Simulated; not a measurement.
# VGe3: a trial structure relaxed

Aim: relax VGe3 from this start, Cu3Au (L1_2) type (Pm-3m, No. 221), and see where it ends.

Computed with an electronic-structure code (DFT PBE, scalar-relativistic, plane waves, PAW, unless a step's input says otherwise).

## 1. The system as given

The structure is cubic, space group Pm-3m (No. 221). Conventional cell: a = 3.771 Å, b = 3.771 Å, c = 3.771 Å, α = 90.00°, β = 90.00°, γ = 90.00°. V (site symmetry m-3m) has 12 Ge at 2.67 Å as nearest neighbours. Ge (site symmetry 4/mmm) has 4 V at 2.67 Å and 8 Ge at 2.67 Å as nearest neighbours.

Coordinates:

```xyz
4
Lattice="3.7712 0.0000 0.0000 0.0000 3.7712 0.0000 0.0000 0.0000 3.7712" Properties=species:S:1:pos:R:3 pbc="T T T"
V     0.0000    0.0000    0.0000
Ge    0.0000    1.8856    1.8856
Ge    1.8856    0.0000    1.8856
Ge    1.8856    1.8856    0.0000
```

This is candidate A: Cu3Au (L1_2) type (Pm-3m, No. 221).

## 2. Probe: one point at the start (candidate A)

Contents of input.yaml:

```yaml
crystal:
  lattice:
    - [3.7712088146, 0.0, 0.0]
    - [0.0, 3.7712088146, 0.0]
    - [0.0, 0.0, 3.7712088146]
  atoms:
    - { symbol: V, position: [0.0, 0.0, 0.0], spin: 2.0 }
    - { symbol: Ge, position: [0.0, 0.5, 0.5] }
    - { symbol: Ge, position: [0.5, 0.0, 0.5] }
    - { symbol: Ge, position: [0.5, 0.5, 0.0] }
basis:
  ecutwfc: 420
kpoints:
  mp_grid: { grid: [6, 6, 6] }
hamiltonian:
  xc: pbe
scf:
  occupations: { method: gaussian, width: 0.1 }
  lower_state_search: "off"
output:
  forces: true
  stress: true
  eigenvalues: true
  populations: true
magnetization:
  spin_polarized: true
```

Started as:

```sh
$ dft run input.yaml --threads 1 --pin off --max-ram 2560MiB --backend cpu --events-out ev --progress --plain --runs-dir out
```

What it wrote, cut to the lines that bear on the results:

```text
Warning: RAYON_NUM_THREADS=1 ignored (pool sized by the plan → 1); use --threads N
[...]
Pseudopotentials: kind: paw
Pseudopotential: V, paw, valence charge 13, recommended cutoff 420 eV (normal), V.paw
Pseudopotential: Ge, paw, valence charge 14, recommended cutoff 420 eV (normal), Ge.paw
Functional definition: PBE
[...]
Crystal: 4 atoms, lattice volume = 53.634 Å³
Basis set: ecut = 420 eV, 1021 PW (Γ), exchange–correlation on 54×54×54 points (8 copies of the dense FFT grid, shifted against one another)
Bands: 35, of which v1, the nominal top of the filled ones, is band 28 counted from 1 (27 counted from 0)
Symmetry: 48 space group operations
Space group: Pm-3m (ITA 221), of the structure as read, at distance tolerance 3.8e-5 Å
[...]
Fermi energy:    17.493613 eV
[...]
--- Forces (eV/Å), atoms counted from 1 ---
  atom   1  V     -0.00000000     0.00000000     0.00000000
  atom   2  Ge     0.00000000     0.00000000     0.00000000
  atom   3  Ge    -0.00000000    -0.00000000     0.00000000
  atom   4  Ge     0.00000000    -0.00000000     0.00000000
[...]
--- Stress (GPa, compression-positive) ---
       32.691654      -0.000000      -0.000000
        0.000000      32.691654       0.000000
        0.000000      -0.000000      32.691654
  P = ⅓ Tr σ = 32.6917 GPa (326.917 kbar)
--- Band table (eV; the first three rows and the last of 40) ---
[...]
--- Löwdin populations: 4 sites ---
  site symbol       q [e]    m [muB]
     0      V     12.5370     1.6966
     1     Ge     14.0842    -0.0341
     2     Ge     14.0842    -0.0341
     3     Ge     14.0842    -0.0341
  spilling = 0.003827 (of n_electrons = 55.000000)
```

Run time: 5.1 s. Hardware: 1 thread of Intel Xeon 6975P-C (Granite Rapids), shared host; peak memory 0.39 GiB.

Per atom:

```
atom  moment in the atom's sphere (μB)  Löwdin electrons
  V1                              1.47             12.54
 Ge2                             -0.01             14.08
 Ge3                             -0.01             14.08
 Ge4                             -0.01             14.08
```

The Löwdin counts miss 0.21 of the 55 electrons, which the atomic orbitals do not span, so they are no charges.

From the probe: pressure 32.7 GPa, largest force 0.00 eV/Å, gap on this mesh none (metal). With stress or forces this large, a rough relaxation on a coarse mesh goes ahead of the careful one.

## 3. Coarse relaxation (candidate A)

Changes to input.yaml since step 2:

```diff
@@ -6,3 +6,3 @@
   atoms:
-    - { symbol: V, position: [0.0, 0.0, 0.0], spin: 2.0 }
+    - { symbol: V, position: [0.0, 0.0, 0.0], spin: 1.61 }
     - { symbol: Ge, position: [0.0, 0.5, 0.5] }
@@ -13,3 +13,3 @@
 kpoints:
-  mp_grid: { grid: [6, 6, 6] }
+  mp_grid: { grid: [4, 4, 4] }
 hamiltonian:
@@ -26 +26,6 @@
   spin_polarized: true
+relax:
+  adjacent_minimum: "off"
+  f_tol: 0.04
+  max_steps: 70
+  cell: { stress_tol: 0.4 }
```

Started as:

```sh
$ dft run input.yaml --threads 1 --pin off --max-ram 2560MiB --backend cpu --events-out ev --progress --plain --runs-dir out
```

What it wrote:

```text
Warning: RAYON_NUM_THREADS=1 ignored (pool sized by the plan → 1); use --threads N
Engine: dft, x86_64-unknown-linux-gnu
Pseudopotentials: kind: paw
Pseudopotential: V, paw, valence charge 13, recommended cutoff 420 eV (normal), V.paw
Pseudopotential: Ge, paw, valence charge 14, recommended cutoff 420 eV (normal), Ge.paw
Functional definition: PBE
  parameter kappa = 0.804
  parameter beta = 0.06672455060314922
  exchange = pbe_x(kappa = kappa, mu = beta*pi^2/3)
  correlation = pbe_c(beta = beta)
Crystal: 4 atoms, lattice volume = 53.634 Å³
Basis set: ecut = 420 eV, 1021 PW (Γ), exchange–correlation on 54×54×54 points (8 copies of the dense FFT grid, shifted against one another)
Bands: 34, of which v1, the nominal top of the filled ones, is band 28 counted from 1 (27 counted from 0)
Symmetry: 48 space group operations
Space group: Pm-3m (ITA 221), of the structure as read, at distance tolerance 3.8e-5 Å
Magnetic group: BNS 221.92 (UNI 1594), of the structure as read, at distance tolerance 3.8e-5 Å
k-points: 10 of 64
Non-local potential: V, projectors of the file, l = 0: 3, l = 1: 2, l = 2: 3, l = 3: 1
Non-local potential: Ge, projectors of the file, l = 0: 2, l = 1: 2, l = 2: 3, l = 3: 1
PAW form: soft (Blöchl's): semilocal exchange-correlation on the pseudo side does not see the compensation charge
PAW one-centre angular grid: V, 590 points (default); XC on 64 Gauss nodes
PAW one-centre angular grid: Ge, 590 points (default); XC on 64 Gauss nodes
Initial density: superposition of atomic densities (chi_scale 0.1, normalization cell)
Starting moments: Σ|m| = 1.61 μB on 1 of 4 sites
Initial wavefunctions: pseudopotential atomic-orbital guess
Functional: x = pbe(κ = 0.804, μ = 0.2195149727645171), c = pbe(β = 0.06672455060314922)
SCF iter   1: F=—  HF=-15795.361039 eV  |F-HF|=—  |Δ(HF+E_count)|=         —  Δρ=3.20e-2 (↑3.20e-2 ↓3.11e-2)  dr2=3.33e0  dr2_m=7.07e-2  M=1.605 μB ∫|m|=1.748 μB  β_m=1.00  ethr=3.10e-3  ⟨swp⟩=5.5  Hψ=2285  notcnv=0
preconditioner: auto → Kerker (q_TF=auto, 2.740 Å⁻¹)  [metal: Δε(μ)=0.065 eV  Ē_g=19.717 eV  σ=0.100 eV  W_gap=0.33  n_scr=18 (ndim 8)  ℏωp=34.8 eV  f_vac=0.000  D(μ)=2.80/eV (n_scr^D=26)]
spin=Collinear: Kerker preconditioning applied to the charge; magnetization (m = ρ↑ − ρ↓) channel mixes plain (no charge-response kernel on spin).
SCF iter   2: F=—  HF=-15795.205830 eV  |F-HF|=—  |Δ(HF+E_count)|=   1.55e-1  Δρ=1.53e-2 (↑1.53e-2 ↓1.18e-2)  dr2=4.38e-1  dr2_m=5.60e-3  M=1.624 μB ∫|m|=1.798 μB  β_m=1.00  ethr=3.10e-3  ⟨swp⟩=2.0  Hψ=955  notcnv=0  defer=21
SCF iter   3: F=—  HF=-15795.156283 eV  |F-HF|=—  |Δ(HF+E_count)|=   4.95e-2  Δρ=1.02e-2 (↑1.02e-2 ↓9.05e-3)  dr2=2.48e-1  dr2_m=1.10e-3  M=1.644 μB ∫|m|=1.838 μB  β_m=1.00  ethr=7.96e-4  ⟨swp⟩=2.0  Hψ=738  notcnv=0  defer=26
SCF iter   4: F=—  HF=-15795.089829 eV  |F-HF|=—  |Δ(HF+E_count)|=   6.65e-2  Δρ=2.35e-3 (↑1.59e-3 ↓2.35e-3)  dr2=8.23e-3  dr2_m=3.77e-4  M=1.682 μB ∫|m|=1.855 μB  β_m=1.00  ethr=4.51e-4  ⟨swp⟩=2.0  Hψ=1288  notcnv=0  defer=26
SCF iter   5: F=—  HF=-15795.090400 eV  |F-HF|=—  |Δ(HF+E_count)|=   5.70e-4  Δρ=1.38e-3 (↑1.33e-3 ↓1.38e-3)  dr2=4.16e-3  dr2_m=5.10e-6  M=1.685 μB ∫|m|=1.859 μB  β_m=1.00  ethr=1.50e-5  ⟨swp⟩=1.4  Hψ=772  notcnv=0  defer=24
SCF iter   6: F=—  HF=-15795.090769 eV  |F-HF|=—  |Δ(HF+E_count)|=   3.69e-4  Δρ=5.06e-4 (↑4.40e-4 ↓5.06e-4)  dr2=4.90e-4  dr2_m=5.04e-6  M=1.679 μB ∫|m|=1.858 μB  β_m=0.30  ethr=7.56e-6  ⟨swp⟩=2.0  Hψ=1209  notcnv=0  defer=24
Mixer restart at iter 6: flushing history
spin-set hold released at iteration 6 (site moments contracting): the magnetisation degrees of freedom join the quasi-Newton model from the next iteration; the mixer history was flushed
SCF iter   7: F=—  HF=-15795.091445 eV  |F-HF|=—  |Δ(HF+E_count)|=   6.76e-4  Δρ=4.96e-4 (↑2.20e-4 ↓4.96e-4)  dr2=1.50e-4  dr2_m=3.59e-5  M=1.674 μB ∫|m|=1.852 μB  β_m=0.60  ethr=8.90e-7  ⟨swp⟩=2.0  Hψ=1061  notcnv=0  defer=24
SCF iter   8: F=—  HF=-15795.092551 eV  |F-HF|=—  |Δ(HF+E_count)|=   1.11e-3  Δρ=8.09e-4 (↑2.54e-4 ↓8.09e-4)  dr2=2.80e-4  dr2_m=1.28e-4  M=1.658 μB ∫|m|=1.834 μB  β_m=0.69  ethr=2.73e-7  ⟨swp⟩=2.0  Hψ=1209  notcnv=0  defer=24
SCF iter   9: F=—  HF=-15795.092691 eV  |F-HF|=—  |Δ(HF+E_count)|=   1.39e-4  Δρ=9.94e-4 (↑9.94e-4 ↓2.99e-4)  dr2=3.50e-4  dr2_m=1.99e-4  M=1.649 μB ∫|m|=1.820 μB  β_m=0.85  ethr=2.73e-7  ⟨swp⟩=2.0  Hψ=1215  notcnv=0  defer=24
SCF iter  10: F=—  HF=-15795.092805 eV  |F-HF|=—  |Δ(HF+E_count)|=   1.14e-4  Δρ=4.35e-4 (↑3.86e-4 ↓4.35e-4)  dr2=2.17e-5  dr2_m=7.17e-5  M=1.640 μB ∫|m|=1.809 μB  β_m=0.51  ethr=2.73e-7  ⟨swp⟩=2.0  Hψ=1199  notcnv=0  defer=24
SCF iter  11: F=—  HF=-15795.092838 eV  |F-HF|=—  |Δ(HF+E_count)|=   3.34e-5  Δρ=2.74e-4 (↑2.37e-4 ↓2.74e-4)  dr2=3.29e-6  dr2_m=3.13e-5  M=1.627 μB ∫|m|=1.791 μB  β_m=0.84  ethr=3.94e-8  ⟨swp⟩=2.0  Hψ=1226  notcnv=0  defer=24
SCF iter  12: F=—  HF=-15795.092911 eV  |F-HF|=—  |Δ(HF+E_count)|=   7.27e-5  Δρ=1.38e-4 (↑4.23e-5 ↓1.38e-4)  dr2=2.34e-5  dr2_m=1.58e-6  M=1.604 μB ∫|m|=1.762 μB  β_m=0.92  ethr=5.97e-9  ⟨swp⟩=3.0  Hψ=1288  notcnv=0  defer=24
SCF iter  13: F=—  HF=-15795.092915 eV  |F-HF|=—  |Δ(HF+E_count)|=   3.40e-6  Δρ=2.45e-5 (↑7.16e-6 ↓2.45e-5)  dr2=2.89e-7  dr2_m=9.69e-8  M=1.593 μB ∫|m|=1.747 μB  β_m=0.96  ethr=5.97e-9  ⟨swp⟩=2.2  Hψ=1224  notcnv=0  defer=24
SCF iter  14: F=—  HF=-15795.092915 eV  |F-HF|=—  |Δ(HF+E_count)|=   2.68e-7  Δρ=9.96e-6 (↑4.97e-6 ↓9.96e-6)  dr2=1.45e-7  dr2_m=4.21e-9  M=1.594 μB ∫|m|=1.749 μB  β_m=0.98  ethr=1.82e-10  ⟨swp⟩=8.0  Hψ=2542  notcnv=0
SCF iter  15: F=-15795.092915 eV  HF=-15795.092915 eV  |F-HF|=1.20e-10  |Δ(HF+E_count)|=   3.22e-9  Δρ=7.66e-7 (↑7.66e-7 ↓3.44e-7)  dr2=2.45e-10  dr2_m=1.19e-10  M=1.595 μB ∫|m|=1.750 μB  ethr=1.82e-10  ⟨swp⟩=3.4  Hψ=1926  notcnv=0
SCF 1 converged in 15 iterations: F = -15795.092915 eV  dr2 = 2.45e-10
relax step   1: F+E_penalty+E_count = -15795.09291490 eV  Δ(F+E_penalty+E_count) = +0.000e0 eV  max|allowed force component| = 3.175e-29 eV/Å  Δτ_max = 0.0000 Å  P = +31.178 GPa  Ω = 53.634 Å³  (15 SCF iters, dr2 threshold 1.00e-7 eV, accepted)
[... 20 lines left out ...]
relax step   2: F+E_penalty+E_count = -15796.01755101 eV  Δ(F+E_penalty+E_count) = -9.246e-1 eV  max|allowed force component| = 7.252e-30 eV/Å  Δτ_max = 0.0000 Å  P = +7.531 GPa  Ω = 61.867 Å³  energy of the carried Pulay correction = -2.658e-3 eV  (10 SCF iters, dr2 threshold 4.00e-7 eV, accepted)
[... 14 lines left out ...]
relax step   3: F+E_penalty+E_count = -15796.11329518 eV  Δ(F+E_penalty+E_count) = -9.574e-2 eV  max|allowed force component| = 1.471e-29 eV/Å  Δτ_max = 0.0000 Å  P = +2.414 GPa  Ω = 65.041 Å³  energy of the carried Pulay correction = -3.585e-3 eV  (8 SCF iters, dr2 threshold 4.00e-7 eV, accepted)
[... 14 lines left out ...]
relax step   4: F+E_penalty+E_count = -15796.12644601 eV  Δ(F+E_penalty+E_count) = -1.315e-2 eV  max|allowed force component| = 1.775e-29 eV/Å  Δτ_max = 0.0000 Å  P = -0.254 GPa  Ω = 67.126 Å³  energy of the carried Pulay correction = -4.168e-3 eV  (8 SCF iters, dr2 threshold 4.00e-7 eV, accepted)
[... 14 lines left out ...]
relax step   5: F+E_penalty+E_count = -15796.14218683 eV  Δ(F+E_penalty+E_count) = -1.574e-2 eV  max|allowed force component| = 3.879e-29 eV/Å  Δτ_max = 0.0000 Å  P = +0.301 GPa  Ω = 67.126 Å³  stress off target by 3.01e-1 GPa  SCF on the basis re-selected at this cell (its energy is not comparable with the rows above)  (8 SCF iters)
basis re-selected at this cell: Δ(F+E_penalty+E_count) = -1.574e-2 eV, ΔP = +0.555 GPa vs the last step (what re-selecting the basis moved, of the pressure what is left beyond the Pulay correction that the steps carried, after the strain that the cell walked since its last selection, with what the two solves' SCF thresholds leave and, on support functions, any second-order correction that the steps lacked; it is no measure of the basis error at this ecutwfc). The dense FFT grid was sized anew with the basis: this SCF ran on 30×30×30 points, the steps before it on 27×27×27, so part of this shift can come from that change (see relax.cell in the input reference). This SCF's stress stands 3.01e-1 GPa from its target on what of the cell is left free (relax.cell.stress_tol is 4.00e-1 GPa) and its largest allowed force component is 3.88e-29 eV/Å (relax.f_tol is 4.00e-2 eV/Å): within both
SCF converged after 8 iterations
Magnetization: 2.3480 μB (28.6740 up, 26.3260 down)
Absolute magnetization: 2.5280 μB (∫|ρ↑−ρ↓|, with the PAW one-centre terms)
Spin contamination: 0.0900 ħ² per cell (⟨S²⟩ above its minimum at these occupations)
Per-site moments (μB) at R_I (Å): [(2.141800937525418, 1.185421258907221), (-0.010304852461639114, 1.185421258907221), (-0.010304852461638772, 1.185421258907221), (-0.010304852461639206, 1.185421258907221)]
Free energy (F): -15796.142187 eV
Harris-Foulkes:  -15796.142187 eV  (|F-HF|=9.60e-10)
Internal energy: -15796.126261 eV  (E = F + TS)
E sigma→0 (E₀):  -15796.134224 eV
Entropy (-TS):   -0.015926 eV (-3.981 meV/atom)
Fermi energy:    13.295778 eV
--- Per-component energies (eV) ---
  E_band       = -451.280272
  E_kinetic    = 668.984419
  E_local      = -7164.296356  (includes V_loc(G=0)·N_el)
  E_nonlocal   = 1209.771997
  E_hartree    = 3161.930286
  E_xc         = -357.130995
  E_vxc        = -359.003957  (∫ρ·V_xc dr)
  E_paw        = -7169.826156  (= ΣΔE_a)
  E_vpaw       = -1130.599589  (= ΣTr[D̂ρ^β])
  E_aug_tail   = 0.000704  (compensation charges beyond the density's cutoff)
  E_ewald      = -6145.560161
  E_smearing   = -0.015926  (= −TS)
  E_closure    = 0.000000  (closes the sum)
  Σ components = -15796.142187   (vs F -15796.142187, Δ=0.00e0)
--- Forces (eV/Å), atoms counted from 1 ---
  atom   1  V      0.00000000    -0.00000000    -0.00000000
  atom   2  Ge     0.00000000    -0.00000000     0.00000000
  atom   3  Ge     0.00000000    -0.00000000     0.00000000
  atom   4  Ge     0.00000000     0.00000000     0.00000000
  max |Σ_I F_I| component: 7.73e-29 eV/Å
--- Stress (GPa, compression-positive) ---
        0.300803       0.000000      -0.000000
        0.000000       0.300803      -0.000000
       -0.000000      -0.000000       0.300803
  P = ⅓ Tr σ = 0.3008 GPa (3.008 kbar)
--- Band table (eV; the first three rows and the last of 20) ---
  k-point 0 ↑: bands = ["-51.6890", "-25.5755", "-25.5755", "-25.5755", "-11.6980", "-11.6901", "-11.6901", "-11.6901", "-11.5834", "-11.5834", "-11.5583", "-11.5583", "-11.5404", "-11.5404", "-11.5404", "-11.4867", "-11.4867", "-11.4867", "-11.4599", "-0.1050", "7.3319", "7.3319", "9.2574", "9.2574", "9.2574", "12.6277", "12.6277", "12.6277", "13.3367", "13.3367", "14.0889", "16.0889", "16.0889", "16.0889"]
[... 3 lines left out ...]
--- Relaxed structure (4 steps of the walk, 4 accepted, 1 SCFs on fresh bases) ---
  F+E_penalty+E_count = -15796.14218683 eV   max|allowed force component| = 3.879e-29 eV/Å   (the final SCF, on the basis selected at the relaxed cell)
  cell:  # Å, volume = 67.1261 Å³
    - [4.0640941126593475, 7.141990210436e-34, -4.49383653690355e-34]
    - [7.141990210436e-34, 4.0640941126593475, 3.851859888774472e-34]
    - [-4.49383653690355e-34, 3.851859888774472e-34, 4.064094112659347]
  atoms:
    - { symbol: V, position: [-9.36270500598742e-35, 1.4097254696522778e-35, 2.127887501359323e-36] }
    - { symbol: Ge, position: [1.2767325008169862e-34, 0.49999999999999994, 0.49999999999999994] }
    - { symbol: Ge, position: [0.49999999999999994, -2.420472032799534e-35, 0.49999999999999994] }
    - { symbol: Ge, position: [0.49999999999999994, 0.49999999999999994, 4.2557750027242104e-36] }
--- Löwdin populations: 4 sites ---
  site symbol       q [e]    m [muB]
     0      V     12.3546     2.4330
     1     Ge     14.1548    -0.0371
     2     Ge     14.1548    -0.0371
     3     Ge     14.1548    -0.0371
  spilling = 0.003292 (of n_electrons = 55.000000)
```

Wall time 15 s (1 thread of Intel Xeon 6975P-C (Granite Rapids), shared host); peak memory 0.39 GiB.

Step by step:

```
step  energy from step 1 (eV/cell)  largest force component (eV/Å)  pressure (GPa)  volume (Å³)
   1                        0.0000                          0.0000           31.18        53.63
   2                       -0.9246                          0.0000            7.53        61.87
   3                       -1.0204                          0.0000            2.41        65.04
   4                       -1.0335                          0.0000           -0.25        67.13
   5                       -1.0493                          0.0000            0.30        67.13
```

Step 1 is the start. Step 5 repeats the geometry before it on a plane-wave basis chosen anew for that cell, so its energy need not be comparable with the rows above.

|  | before | after | change |
| --- | --- | --- | --- |
| a (Å) | 3.771 | 4.064 | +7.8 % |
| b (Å) | 3.771 | 4.064 | +7.8 % |
| c (Å) | 3.771 | 4.064 | +7.8 % |
| volume (Å³/atom) | 13.41 | 16.78 | +25.2 % |
| shortest distance (Å) | 2.667 | 2.874 | +7.8 % |
| space group (0.01 Å) | Pm-3m | Pm-3m | same |

Forces and stress were held to the start's 48 operations: a distortion of lower symmetry was not tested.

Site by site:

```
atom  moment in the atom's sphere (μB)  Löwdin electrons
  V1                              2.14             12.35
 Ge2                             -0.01             14.15
 Ge3                             -0.01             14.15
 Ge4                             -0.01             14.15
```

The Löwdin counts miss 0.18 of the 55 electrons, which the atomic orbitals do not span, so they are no charges.

(Part 1 of 4 ends here.)
